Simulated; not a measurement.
# Ga2Cu: energies, forces and stress near the listed structure, part 2 of 2

Aim: see how energy, forces, stress and gap of Ga2Cu answer to moves of single atoms, further strains and shifts, swapped elements. Nothing is relaxed unless a step says so.

DFT PBEsol, scalar-relativistic, plane waves, PAW. The steps go on from the part before.

## Step 6: A change within a subgroup

What differs from the listed cell: strain xx, yy, zz, yz, xz, xy = -6.7, +2.3, +2.2, -3.4, -1.5, -3.5 %; atoms moved by 0.03 Å root mean square, at most 0.04 Å.

File input.yaml:

```yaml
crystal:
  lattice:
    - [2.6394844, -0.0986821, -0.0435537]
    - [-0.0986821, 2.8955711, -0.0959936]
    - [-0.08986221, -0.19805888, 5.96856741]
  atoms:
    - { symbol: Ga, position: [0.5124165735, 0.4963893128, 0.2955639955] }
    - { symbol: Ga, position: [0.4875834265, 0.5036106872, 0.7044360045] }
    - { symbol: Cu, position: [0.0, 0.0, 0.0] }
basis:
  ecutwfc: 420
kpoints:
  mp_grid: { grid: [14, 12, 6] }
hamiltonian:
  xc: pbesol
scf:
  occupations: { method: gaussian, width: 0.1 }
output:
  forces: true
  stress: true
  eigenvalues: true
```

The run is started by

```
dft run input.yaml --threads 1 --pin off --max-ram 1331MiB --backend cpu --events-out ev --progress --plain --runs-dir out
```

The program printed, cut to the lines that bear on the results:

```text
Warning: RAYON_NUM_THREADS=1 ignored (pool sized by the plan → 1); use --threads N
[...]
Pseudopotentials: kind: paw
Pseudopotential: Ga, paw, valence charge 13, recommended cutoff 420 eV (normal), Ga.paw
Pseudopotential: Cu, paw, valence charge 19, recommended cutoff 420 eV (normal), Cu.paw
Functional definition: PBEsol
[...]
Crystal: 3 atoms, lattice volume = 45.495 Å³
Basis set: ecut = 420 eV, 899 PW (Γ), exchange–correlation on 36×40×80 points (8 copies of the dense FFT grid, shifted against one another)
Bands: 27, of which v1, the nominal top of the filled ones, is band 23 counted from 1 (22 counted from 0)
Symmetry: 2 space group operations
Space group: P-1 (ITA 2), of the structure as read, at distance tolerance 3.6e-5 Å
k-points: 508 of 1008
[...]
SCF iter   1: F=—  HF=-14075.326926 eV  |F-HF|=—  |Δ(HF+E_count)|=         —  Δρ=1.19e-2  dr2=3.89e-2  ethr=1.77e-3  ⟨swp⟩=5.1  Hψ=49752  notcnv=0
[...]
SCF iter   8: F=-14075.319190 eV  HF=-14075.319190 eV  |F-HF|=3.83e-8  |Δ(HF+E_count)|=   1.14e-7  Δρ=6.94e-6  dr2=4.34e-8  ethr=2.22e-10  ⟨swp⟩=4.2  Hψ=62114  notcnv=0
[...]
SCF converged after 8 iterations
Free energy (F): -14075.319190 eV
[...]
E sigma→0 (E₀):  -14075.317318 eV
Entropy (-TS):   -0.003745 eV (-1.248 meV/atom)
Fermi energy:    12.635941 eV
[...]
--- Forces (eV/Å), atoms counted from 1 ---
  atom   1  Ga     0.09061181     0.10397843    -0.63713086
  atom   2  Ga    -0.09061181    -0.10397843     0.63713086
  atom   3  Cu     0.00000000     0.00000000     0.00000000
[...]
--- Stress (GPa, compression-positive) ---
        3.269541       2.686350       2.045909
        2.686350      -2.845269       2.574189
        2.045908       2.574189      -1.969546
  P = ⅓ Tr σ = -0.5151 GPa (-5.151 kbar)
--- Band table (eV; the first three rows and the last of 508) ---
[... band rows left out ...]
[...]
```

Wall time 64 s (1 thread of an x86-64 CPU, shared host); peak memory 0.72 GiB.

Sizes of the forces (eV/Å): Ga1 0.65, Ga2 0.65, Cu3 0.00.

## Step 7: A distortion of lower symmetry

The change: strain xx, yy, zz, yz, xz, xy = +4.8, +4.8, +1.8, +0.0, +0.0, +0.0 %; atoms moved by 0.06 Å root mean square, at most 0.08 Å.

File input.yaml:

```yaml
crystal:
  lattice:
    - [2.9664343, 0.0, 0.0]
    - [0.0, 2.9664343, 0.0]
    - [0.0, 0.0, 5.94532819]
  atoms:
    - { symbol: Ga, position: [0.5, 0.5, 0.2820907426] }
    - { symbol: Ga, position: [0.5, 0.5, 0.7172338424] }
    - { symbol: Cu, position: [0.0, 0.0, 0.000675415] }
basis:
  ecutwfc: 420
kpoints:
  mp_grid: { grid: [12, 12, 6] }
hamiltonian:
  xc: pbesol
scf:
  occupations: { method: gaussian, width: 0.1 }
output:
  forces: true
  stress: true
  eigenvalues: true
  populations: true
```

The run is started by

```
dft run input.yaml --threads 1 --pin off --max-ram 1331MiB --backend cpu --events-out ev --progress --plain --runs-dir out
```

The program printed, cut to the lines that bear on the results:

```text
Warning: RAYON_NUM_THREADS=1 ignored (pool sized by the plan → 1); use --threads N
[...]
[... 4 set-up lines as earlier in the session ...]
[...]
Crystal: 3 atoms, lattice volume = 52.317 Å³
Basis set: ecut = 420 eV, 983 PW (Γ), exchange–correlation on 40×40×80 points (8 copies of the dense FFT grid, shifted against one another)
Bands: 27, of which v1, the nominal top of the filled ones, is band 23 counted from 1 (22 counted from 0)
Symmetry: 8 space group operations
Space group: P4mm (ITA 99), of the structure as read, at distance tolerance 3.7e-5 Å
k-points: 112 of 864 (time reversal used)
[...]
SCF iter   1: F=—  HF=-14075.242283 eV  |F-HF|=—  |Δ(HF+E_count)|=         —  Δρ=1.03e-2  dr2=3.40e-2  ethr=1.77e-3  ⟨swp⟩=5.1  Hψ=10946  notcnv=0
[...]
SCF iter   7: F=-14075.235550 eV  HF=-14075.235550 eV  |F-HF|=2.71e-8  |Δ(HF+E_count)|=   6.28e-9  Δρ=9.92e-6  dr2=2.97e-8  ethr=2.22e-10  ⟨swp⟩=4.0  Hψ=10581  notcnv=0
[...]
SCF converged after 7 iterations
Free energy (F): -14075.235550 eV
[...]
E sigma→0 (E₀):  -14075.233117 eV
Entropy (-TS):   -0.004867 eV (-1.622 meV/atom)
Fermi energy:    10.422941 eV
[...]
--- Forces (eV/Å), atoms counted from 1 ---
  atom   1  Ga     0.00000000     0.00000000    -0.30604055
  atom   2  Ga     0.00000000     0.00000000     0.32364779
  atom   3  Cu    -0.00000000     0.00000000    -0.01760578
[...]
--- Stress (GPa, compression-positive) ---
      -10.032071       0.000000       0.000000
        0.000000     -10.032071       0.000000
       -0.000000       0.000000      -9.224610
  P = ⅓ Tr σ = -9.7629 GPa (-97.629 kbar)
--- Band table (eV; the first three rows and the last of 112) ---
[... band rows left out ...]
[...]
--- Löwdin populations: 3 sites ---
  site symbol       q [e]
     0     Ga     13.3077
     1     Ga     13.3056
     2     Cu     18.2614
  spilling = 0.002785 (of n_electrons = 45.000000)
```

It took 32 s on 1 thread of an x86-64 CPU, shared host; peak memory 0.41 GiB.

Site by site:

```tsv
atom	Löwdin electrons
Ga1	13.31
Ga2	13.31
Cu3	18.26
```

Sizes of the forces (eV/Å): Ga1 0.31, Ga2 0.32, Cu3 0.02.

## Step 8: A single atom displaced

What differs from the listed cell: atom 1 (Ga) moved by 0.04 Å.

File input.yaml:

```yaml
crystal:
  lattice:
    - [2.83, 0.0, 0.0]
    - [0.0, 2.83, 0.0]
    - [0.0, 0.0, 5.839]
  atoms:
    - { symbol: Ga, position: [0.5, 0.5159010601, 0.295] }
    - { symbol: Ga, position: [0.5, 0.5, 0.705] }
    - { symbol: Cu, position: [0.0, 0.0, 0.0] }
basis:
  ecutwfc: 420
kpoints:
  mp_grid: { grid: [14, 14, 6] }
hamiltonian:
  xc: pbesol
scf:
  occupations: { method: gaussian, width: 0.1 }
output:
  forces: true
  stress: true
  eigenvalues: true
```

The run is started by

```
dft run input.yaml --threads 1 --pin off --max-ram 1331MiB --backend cpu --events-out ev --progress --plain --runs-dir out
```

The program printed, cut to the lines that bear on the results:

```text
Warning: RAYON_NUM_THREADS=1 ignored (pool sized by the plan → 1); use --threads N
[...]
[... 4 set-up lines as earlier in the session ...]
[...]
Crystal: 3 atoms, lattice volume = 46.764 Å³
Basis set: ecut = 420 eV, 927 PW (Γ), exchange–correlation on 40×40×80 points (8 copies of the dense FFT grid, shifted against one another)
Bands: 27, of which v1, the nominal top of the filled ones, is band 23 counted from 1 (22 counted from 0)
[... 1 set-up line as earlier in the session ...]
Space group: Pm (ITA 6), of the structure as read, at distance tolerance 3.6e-5 Å
k-points: 352 of 1176 (time reversal used)
[...]
SCF iter   1: F=—  HF=-14075.405221 eV  |F-HF|=—  |Δ(HF+E_count)|=         —  Δρ=1.23e-2  dr2=4.43e-2  ethr=1.77e-3  ⟨swp⟩=5.2  Hψ=34370  notcnv=0
[...]
SCF iter   8: F=-14075.396990 eV  HF=-14075.396990 eV  |F-HF|=1.79e-8  |Δ(HF+E_count)|=   1.18e-7  Δρ=6.53e-6  dr2=2.88e-8  ethr=2.22e-10  ⟨swp⟩=4.1  Hψ=40447  notcnv=0
[...]
SCF converged after 8 iterations
Free energy (F): -14075.396990 eV
[...]
E sigma→0 (E₀):  -14075.394947 eV
Entropy (-TS):   -0.004087 eV (-1.362 meV/atom)
Fermi energy:    12.184063 eV
[...]
--- Forces (eV/Å), atoms counted from 1 ---
  atom   1  Ga     0.00000000    -0.02856669    -1.02193320
  atom   2  Ga     0.00000000    -0.02087874     1.02683388
  atom   3  Cu     0.00000000     0.04944574    -0.00490124
[...]
--- Stress (GPa, compression-positive) ---
       -4.680623       0.000000       0.000000
        0.000000      -4.680133      -0.287983
        0.000000      -0.287983      -1.812090
  P = ⅓ Tr σ = -3.7243 GPa (-37.243 kbar)
--- Band table (eV; the first three rows and the last of 352) ---
[... band rows left out ...]
[...]
```

Wall time 71 s (1 thread of an x86-64 CPU, shared host); peak memory 0.62 GiB.

Sizes of the forces (eV/Å): Ga1 1.02, Ga2 1.03, Cu3 0.05.

## Step 9: Results

The summary covers parts 1 to 2.

| step | case | energy (meV/atom) | pressure (GPa) | largest force (eV/Å) | gap on the mesh (eV) |
| --- | --- | --- | --- | --- | --- |
| 2 | a distortion of lower symmetry | +0.0 | -7.1 | 0.83 | 0.00 |
| 4 | one element swapped, cell strained: Ga → Al | n/a | -9.8 | 1.58 | 0.00 |
| 6 | a change within a subgroup | +9.0* | -0.5 | 0.65 | 0.00 |
| 7 | a distortion of lower symmetry | +37.0 | -9.8 | 0.32 | 0.00 |
| 8 | a single atom displaced | -16.9* | -3.7 | 1.03 | 0.00 |

Energies are counted from step 2, with the smearing taken to zero; a star marks another k mesh, which can shift energies by itself, so starred rows don't rank against the others. Other atoms or functionals have another zero of energy (n/a). A gap of 0.00 means none on the mesh at this level.

What this shows: Among the distorted cells of the listed formula and level the largest force, 1.03 eV/Å, comes in step 8, shared by 2 atoms. The pressure is -0.5 GPa in the smallest cell and -9.8 GPa in the largest; between them shape and moved atoms count too. The distorted cells of the listed formula and level show no gap on the mesh.
